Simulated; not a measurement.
# SnH2+ (doublet): correlated methods under varied settings at scale of all distances = 2.389

Aim: run SnH2+ (doublet) at one geometry under a spread of methods and options, and see what each costs and gives.

Computed with an electronic-structure code, Gaussian basis. Level: the settings change from run to run.

9 further runs of the same task are left out: 7 that didn't finish, 2 set aside as unsound or not needed.

## Step 1: The geometry

The geometry derives from a PBE0/def2-TZVP stationary point (not a proven minimum). All distances are scaled together. No spin-orbit coupling is included. Elements past krypton take def2 core potentials.

3 atoms, charge 1, spin multiplicity 2.

Atoms are counted from 1 here; the program's logs count them from 0.

No contacts short enough for the rule that draws bonds.

## Step 2: CCSDT on UHF/def2-mTZVP

Input file in.yaml:

```yaml
crystal:
  periodic: [false, false, false]
  atoms:
    - {symbol: Sn, position_ang: [0.000000, 0.000000, 0.000000]}
    - {symbol: H, position_ang: [0.000000, 0.000000, -3.954751]}
    - {symbol: H, position_ang: [0.000000, 0.000000, 3.954751]}
basis:
  gaussian: {orbitals: def2-mTZVP}
total_charge: 1
magnetization: {spin_polarized: true, initial_magnetization: 1}
correlation: {method: ccsdt, electrons: outside_noble_gas}
output: {forces: true}
```

Started as:

```sh
$ dft run in.yaml --threads 1 --pin off --events-out ev --progress --plain --max-ram 2393MiB
```

Standard output, cut to the lines that bear on the results:

```text
Functional definition: HF
  name "HF"
  cite "Fock, Z. Phys. 61, 126 (1930) doi:10.1007/BF01340294"
  parent pbe
[...]
839 factors; integrals over basis functions are off by at most 2.3e-7 eV
[...]
mean field -5825.63688678 eV, -214.0882068307 hartree, gradient 9.3e-7 eV, S^2 1.739844; 14 other end points of the search recorded, 0 dependent functions left out
determinant -5825.63688678 eV, -214.0882068307 hartree, with singles and doubles -5826.79139599 eV, -214.1306342617 hartree
determinant -5825.63533529 eV, -214.0881498144 hartree, with singles and doubles -5826.77951818 eV, -214.1301977601 hartree
determinant -5825.63299087 eV, -214.0880636585 hartree, with singles and doubles -5826.77615260 eV, -214.1300740774 hartree
determinant -5825.60247485 eV, -214.0869422155 hartree, with singles and doubles -5826.74685376 eV, -214.1289973647 hartree
determinant -5825.63688678 eV, -214.0882068307 hartree, with singles and doubles -5826.78348202 eV, -214.1303434286 hartree
determinant -5825.63533529 eV, -214.0881498144 hartree, with singles and doubles -5826.77456067 eV, -214.1300155749 hartree
determinant -5825.63299087 eV, -214.0880636585 hartree, with singles and doubles -5826.77217808 eV, -214.1299280163 hartree
determinant -5825.60247485 eV, -214.0869422155 hartree, with singles and doubles -5826.74636699 eV, -214.1289794763 hartree
9 core orbitals not correlated: weight in the atoms' cores, before any rotation towards them, 1.000 or more for the frozen orbitals, at most 0.000 for the correlated occupied ones
reference -5825.63688678 eV, -214.0882068307 hartree; 3, 2 occupied and 30, 31 virtual orbitals, 839 factors
second order -0.79025438 eV of doubles, -0.00000000 eV of singles
cycle   1  -1.01747453 eV  change   -2.3e-1 eV  update   5.1e-2
[...]
cycle  11  -1.18354143 eV  change  -1.7e-10 eV  update   1.7e-9
[...]
Total energy: -5826.82042821 eV, -214.1317011761 hartree
Atom 0 at     0.000000     0.000000     0.000000 Å, force     0.000000    -0.000000     0.000000 eV/Å
Atom 1 at     0.000000     0.000000    -3.954751 Å, force     0.000000    -0.000000     0.072622 eV/Å
Atom 2 at     0.000000     0.000000     3.954751 Å, force    -0.000000     0.000000    -0.072622 eV/Å
Dipole moment:     0.000000     0.000000    -0.000000 e Å
```

It took 35 s on 1 thread of Arm Neoverse V1, shared host; peak memory 0.27 GiB.

From the report: ⟨S²⟩ of the determinant 1.740 (pure doublet: 0.75); correlation -1.1835 eV; T1 0.024; largest double amplitude 0.27. The determinant is far from a pure spin state, so its energy mixes those of several spin states (harmless only where they are near-degenerate, as at dissociation).

## Step 3: MP2 on ROHF/def2-mTZVP

Edit in.yaml of step 2 so:

```diff
@@ -9,4 +9,4 @@
 total_charge: 1
-magnetization: {spin_polarized: true, initial_magnetization: 1}
-correlation: {method: ccsdt, electrons: outside_noble_gas}
-output: {forces: true}
+magnetization: {spin_polarized: false, initial_magnetization: 1}
+correlation: {method: mp2, electrons: valence}
+accuracy: high
```

Launched as before.

Standard output, cut to the lines that bear on the results:

```text
Functional definition: HF
  name "HF"
  cite "Fock, Z. Phys. 61, 126 (1930) doi:10.1007/BF01340294"
  parent pbe
[...]
844 factors; integrals over basis functions are off by at most 3.5e-9 eV
[...]
mean field -5822.33645255 eV, -213.9669181100 hartree, gradient 1.5e-8 eV, S^2 0.750000; 11 other end points of the search recorded, 0 dependent functions left out
[...]
unrestricted determinant -5825.63688678 eV, -214.0882068306 hartree, S^2 1.7398
4 core orbitals not correlated: weight in the atoms' cores, before any rotation towards them, 1.000 or more for the frozen orbitals, at most 0.000 for the correlated occupied ones
reference -5822.33645255 eV, -213.9669181100 hartree; 8, 7 occupied and 30, 31 virtual orbitals, 844 factors
second order -4.02225552 eV of doubles, -0.00045410 eV of singles
Total energy: -5826.35916218 eV, -214.1147499619 hartree
```

Wall time 2 s (1 thread of Arm Neoverse V1, shared host).

## Step 4: CCSD on ROHF/def2-TZVP

Edit in.yaml of step 3 so:

```diff
@@ -7,6 +7,6 @@
 basis:
-  gaussian: {orbitals: def2-mTZVP}
+  gaussian: {orbitals: def2-TZVP}
 total_charge: 1
 magnetization: {spin_polarized: false, initial_magnetization: 1}
-correlation: {method: mp2, electrons: valence}
+correlation: {method: ccsd, electrons: outside_noble_gas}
 accuracy: high
```

The command is unchanged.

Standard output, cut to the lines that bear on the results:

```text
Functional definition: HF
  name "HF"
  cite "Fock, Z. Phys. 61, 126 (1930) doi:10.1007/BF01340294"
  parent pbe
[...]
1025 factors; integrals over basis functions are off by at most 5.6e-9 eV
[...]
mean field -5822.34622841 eV, -213.9672773662 hartree, gradient 5.0e-8 eV, S^2 0.750000; 12 other end points of the search recorded, 0 dependent functions left out
[...]
determinant -5822.34622841 eV, -213.9672773662 hartree, with singles and doubles -5826.16245811 eV, -214.1075212207 hartree
determinant -5820.85357998 eV, -213.9124235480 hartree, with singles and doubles -5826.39694575 eV, -214.1161384827 hartree
determinant -5820.30110368 eV, -213.8921204185 hartree, with singles and doubles -5825.39612856 eV, -214.0793591291 hartree
determinant -5819.20649249 eV, -213.8518941993 hartree, with singles and doubles -5825.11971092 eV, -214.0692009685 hartree
[...]
determinant -5820.85357998 eV, -213.9124235480 hartree, with singles and doubles -5826.81637560 eV, -214.1315522453 hartree
determinant -5820.29505225 eV, -213.8918980326 hartree, with singles and doubles -5826.81717681 eV, -214.1315816891 hartree
determinant -5820.29505225 eV, -213.8918980326 hartree, with singles and doubles -5826.81997269 eV, -214.1316844359 hartree
unrestricted determinant -5825.64472452 eV, -214.0884948623 hartree, S^2 1.7605
9 core orbitals not correlated: weight in the atoms' cores, before any rotation towards them, 1.000 or more for the frozen orbitals, at most 0.000 for the correlated occupied ones
reference -5820.85357998 eV, -213.9124235480 hartree; 3, 2 occupied and 50, 51 virtual orbitals, 1025 factors
second order -3.03199865 eV of doubles, -1.05989867 eV of singles
cycle   1  -5.96279606 eV  change   -4.4e-7 eV  update   4.8e-7
[...]
cycle  16  -5.96279256 eV  change  -3.2e-10 eV  update  8.1e-11
WARN: these amplitudes may be one of several solutions (largest doubles amplitude 0.20, level shift 5.28 eV)
Total energy: -5826.81637254 eV, -214.1315521329 hartree
```

It took 20 s on 1 thread of Arm Neoverse V1, shared host; peak memory 0.27 GiB.

From the report: correlation -5.9628 eV; T1 0.330; largest double amplitude 0.20. The report flags that the cluster equations may have other roots.

## Step 5: CCSDT(Q)/B/def2-SVPD

Edit in.yaml of step 4 so:

```diff
@@ -7,6 +7,7 @@
 basis:
-  gaussian: {orbitals: def2-TZVP}
+  gaussian: {orbitals: def2-SVPD}
 total_charge: 1
 magnetization: {spin_polarized: false, initial_magnetization: 1}
-correlation: {method: ccsd, electrons: outside_noble_gas}
-accuracy: high
+hamiltonian: {xc: {name: B3LYP}, pseudopotentials: {relativity: none}}
+correlation: {method: ccsdt_q_b, electrons: outside_noble_gas}
+scf: {lower_state_search: off}
```

Launched as before.

Standard output, cut to the lines that bear on the results:

```text
Functional definition: B3LYP
  name "B3LYP"
  cite "Stephens, Devlin, Chabalowski & Frisch, J. Phys. Chem. 98, 11623 (1994) doi:10.1021/j100096a001"
  cite "Becke, Phys. Rev. A 38, 3098 (1988) doi:10.1103/PhysRevA.38.3098"
  cite "Lee, Yang & Parr, Phys. Rev. B 37, 785 (1988) doi:10.1103/PhysRevB.37.785"
  cite "Vosko, Wilk & Nusair, Can. J. Phys. 58, 1200 (1980) doi:10.1139/p80-159"
[...]
976 factors; integrals over basis functions are off by at most 2.4e-7 eV
[...]
mean field -5851.01369453 eV, -215.0207873146 hartree, gradient 1.6e-6 eV, S^2 0.750000; 0 other end points of the search recorded, 0 dependent functions left out
9 core orbitals not correlated: weight in the atoms' cores, before any rotation towards them, 1.000 or more for the frozen orbitals, at most 0.000 for the correlated occupied ones
reference -5821.89823251 eV, -213.9508138205 hartree; 3, 2 occupied and 36, 37 virtual orbitals, 976 factors
second order -3.00251950 eV of doubles, -0.21964836 eV of singles
cycle   1  -2.64693959 eV  change   -8.8e-1 eV  update   1.5e-1
[...]
cycle 146  -4.73335802 eV  change   -1.5e-7 eV  update   3.9e-8
perturbative correction 0.01039566 eV, 0.0003820336 hartree
WARN: these amplitudes may be one of several solutions (largest doubles amplitude 0.65, level shift 7.13 eV)
Total energy: -5826.62119487 eV, -214.1243794859 hartree
Checks for a lower state left out: stability, starts, cluster_reference, orbital_swaps, neighbouring_geometries, increment
```

Run time: 55 s. Hardware: 1 thread of Arm Neoverse V1, shared host.

From the report: correlation -4.7230 eV; T1 0.167; largest double amplitude 0.65. The orbitals are Kohn-Sham ones, so correlation energy and T1 don't compare with those on Hartree-Fock orbitals. The report flags that the cluster equations may have other roots.

## Step 6: CCSDT/def2-TZVP

Input file in.yaml:

```yaml
crystal:
  periodic: [false, false, false]
  atoms:
    - {symbol: Sn, position_ang: [0.000000, 0.000000, 0.000000]}
    - {symbol: H, position_ang: [0.000000, 0.000000, -3.954751]}
    - {symbol: H, position_ang: [0.000000, 0.000000, 3.954751]}
basis:
  gaussian: {orbitals: def2-TZVP}
total_charge: 1
magnetization: {spin_polarized: false, initial_magnetization: 1}
hamiltonian: {xc: {name: PBE}}
correlation: {method: ccsdt, electrons: outside_noble_gas}
scf: {lower_state_search: off}
```

The command is unchanged.

Standard output, cut to the lines that bear on the results:

```text
Functional definition: PBE
  name "PBE"
  cite "Perdew, Burke & Ernzerhof, Phys. Rev. Lett. 77, 3865 (1996) doi:10.1103/PhysRevLett.77.3865"
  parent pbe
[...]
946 factors; integrals over basis functions are off by at most 2.1e-7 eV
[...]
mean field -5849.17529219 eV, -214.9532272744 hartree, gradient 1.7e-6 eV, S^2 0.750000; 0 other end points of the search recorded, 0 dependent functions left out
9 core orbitals not correlated: weight in the atoms' cores, before any rotation towards them, 1.000 or more for the frozen orbitals, at most 0.000 for the correlated occupied ones
reference -5821.72660082 eV, -213.9445064720 hartree; 3, 2 occupied and 50, 51 virtual orbitals, 946 factors
second order -3.26883146 eV of doubles, -0.35080271 eV of singles
cycle   1  -2.89407087 eV  change   -8.8e-1 eV  update   1.5e-1
[...]
cycle  89  -5.02262332 eV  change   -9.1e-9 eV  update   1.2e-7
WARN: these amplitudes may be one of several solutions (largest doubles amplitude 0.86, level shift 7.43 eV)
Total energy: -5826.74922413 eV, -214.1290844745 hartree
Checks for a lower state left out: stability, starts, cluster_reference, orbital_swaps, neighbouring_geometries, increment
```

Run time: 80 s. Hardware: 1 thread of Arm Neoverse V1, shared host; peak memory 0.32 GiB.

From the report: correlation -5.0226 eV; T1 0.175; largest double amplitude 0.86. The orbitals are Kohn-Sham ones, so correlation energy and T1 don't compare with those on Hartree-Fock orbitals. The report flags that the cluster equations may have other roots.

## Step 7: The runs in one table

Where basis and cores are those of an earlier FCI/def2-TZVP run (-5826.9040 eV), and the state is the same kind, the miss against it is given. † marks a result that the program doubts.

```tsv
level	correlated	functions	energy (eV)	from FCI (meV)	time
CCSDT on UHF/def2-mTZVP	outside noble gas	42	-5826.8204		35 s
MP2 on ROHF/def2-mTZVP	valence	42	-5826.3592		2 s
CCSD on ROHF/def2-TZVP †	outside noble gas	62	-5826.8164	87.6	20 s
CCSDT(Q)/B/def2-SVPD (on B3LYP orbitals) †	outside noble gas	48	-5826.6212		55 s
CCSDT/def2-TZVP (on PBE orbitals) †	outside noble gas	62	-5826.7492	154.8	80 s
```

## Step 8: Outcome

```
quantity                                      value
    runs                                          5
quickest                MP2 on ROHF/def2-mTZVP, 2 s
 slowest  CCSDT/def2-TZVP (on PBE orbitals) †, 80 s
```

In words: Total energies in different bases, with other cores or another treatment of relativity can't be set against each other. CCSDT/def2-TZVP (on PBE orbitals) † took 39 times as long as MP2 on ROHF/def2-mTZVP; the jobs differ in more than the method. Among the correlated runs with a miss given, it spans +88 to +155 meV. Cores frozen from Kohn-Sham orbitals shift the total energy.
